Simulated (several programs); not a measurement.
What each method gives for Sr₂RhH₅ (I4mm)

An 8-atom cell of Sr₂RhH₅ (I4mm) from a materials database, relaxed with r2SCAN in the unnamed code, was computed with several methods. The symmetry is I4mm (No. 107, tetragonal); a = 5.331 Å, c = 7.748 Å in the conventional setting, 13.76 Å³ an atom. Sr is surrounded by 10 H at 2.67–2.74 Å; H is surrounded by 1 Rh at 1.67 Å and 4 Sr at 2.68–2.74 Å; H is surrounded by 1 Rh at 1.80 Å and 4 Sr at 2.67 Å; Rh is surrounded by 5 H at 1.67–1.80 Å. Spin-unpolarised throughout; all numbers are computed.

```
Sr H Rh
1.0
    -2.66558    2.66558    3.87399
     2.66558   -2.66558    3.87399
     2.66558    2.66558   -3.87399
Sr H Rh
2 5 1
Direct
  0.74942 0.24942 0.50000
  0.24942 0.74942 0.50000
  0.77255 0.21583 0.00000
  0.21583 0.21583 0.44328
  0.77255 0.77255 0.55672
  0.21583 0.77255 0.00000
  0.23985 0.23985 0.00000
  0.00754 0.00754 0.00000
```

Gaps and times are for a single point on this cell; volume and bulk modulus come from each method's own relaxation or energy curve at fixed shape, which is too stiff where a cell has free coordinates or axes. Times are rough, from shared hosts (AMD EPYC 9R45 96-Core Processor; Arm Neoverse V1), and each method has its own mesh and cell size. A dagger marks a closed or tiny gap in a crystal that DFT finds insulating: a failure of the method or a wrong SCF state. A double dagger marks a value from a curve with shape and coordinates held. The energy curve of PM7 (MOPAC) is jagged, so its SCF state, and with it the gap, is in doubt. PM6 (MOPAC), PM7 (MOPAC), GFN2-xTB (tblite) treat a cluster of cells at its zone centre, which samples few k points: where these miss a band edge, the gap comes out too large for that reason alone. Gaps from k meshes are read at a limited set of points (mesh, symmetry points, PBE's band edges), so each method's own least gap may be somewhat smaller. xTB and the PM methods were fitted mostly to molecules, and can miss a solid's gap by electronvolts. Minimal bases can be far off for gaps. Times of the plane-wave rungs are withheld (a dash), since they come from other jobs, hosts and meshes; the meshes of hybrids and Hartree-Fock don't converge their gaps to the digits shown. GLLB-SC's gap includes the derivative discontinuity. d marks a direct gap, i an indirect one (no mark: not told apart), a dash a value that wasn't computed or didn't pass its checks.

```json
{"method": "PM6 (MOPAC)", "kind": "semi-empirical", "gap (eV)": "2.80", "own volume (Å³/atom)": "–", "bulk modulus (GPa)": "–", "atoms computed": "cluster", "processor time": "–"}
{"method": "light PBE (260 eV, its own mesh)", "kind": "light plane-wave", "gap (eV)": "0.59 i", "own volume (Å³/atom)": "–", "bulk modulus (GPa)": "–", "atoms computed": "8", "processor time": "3.9 s"}
{"method": "PM7 (MOPAC)", "kind": "semi-empirical", "gap (eV)": "2.84", "own volume (Å³/atom)": "–", "bulk modulus (GPa)": "–", "atoms computed": "cluster", "processor time": "–"}
{"method": "GFN2-xTB (tblite)", "kind": "tight binding", "gap (eV)": "1.72", "own volume (Å³/atom)": "–", "bulk modulus (GPa)": "–", "atoms computed": "cluster", "processor time": "–"}
{"method": "PBE", "kind": "semilocal", "gap (eV)": "0.60 i", "own volume (Å³/atom)": "13.96", "bulk modulus (GPa)": "63‡", "atoms computed": "8", "processor time": "–"}
{"method": "PBE/SZV (CP2K)", "kind": "small basis", "gap (eV)": "overlap 0.12†", "own volume (Å³/atom)": "–", "bulk modulus (GPa)": "–", "atoms computed": "8", "processor time": "–"}
{"method": "PBE+SOC", "kind": "semilocal", "gap (eV)": "0.59 i", "own volume (Å³/atom)": "–", "bulk modulus (GPa)": "–", "atoms computed": "8", "processor time": "–"}
{"method": "GLLB-SC (GPAW)", "kind": "model potential", "gap (eV)": "1.44", "own volume (Å³/atom)": "–", "bulk modulus (GPa)": "–", "atoms computed": "8", "processor time": "–"}
{"method": "r2SCAN", "kind": "semilocal", "gap (eV)": "0.76 i", "own volume (Å³/atom)": "13.76", "bulk modulus (GPa)": "67‡", "atoms computed": "8", "processor time": "–"}
{"method": "PBE/DZVP (CP2K)", "kind": "small basis", "gap (eV)": "0.52 i", "own volume (Å³/atom)": "13.90‡", "bulk modulus (GPa)": "67‡", "atoms computed": "8", "processor time": "–"}
{"method": "HSE06", "kind": "hybrid", "gap (eV)": "1.12 i", "own volume (Å³/atom)": "–", "bulk modulus (GPa)": "–", "atoms computed": "8", "processor time": "–"}
{"method": "PBE0", "kind": "hybrid", "gap (eV)": "1.79 i", "own volume (Å³/atom)": "–", "bulk modulus (GPa)": "–", "atoms computed": "8", "processor time": "–"}
```

HSE06 is only a yardstick of convenience, and nearness to it can be luck.

Volumes against r2SCAN's: PBE +1.4 %.

Runs without a result: GFN1-xTB (tblite) (single point).

Only the rows marked +SOC include spin-orbit coupling.
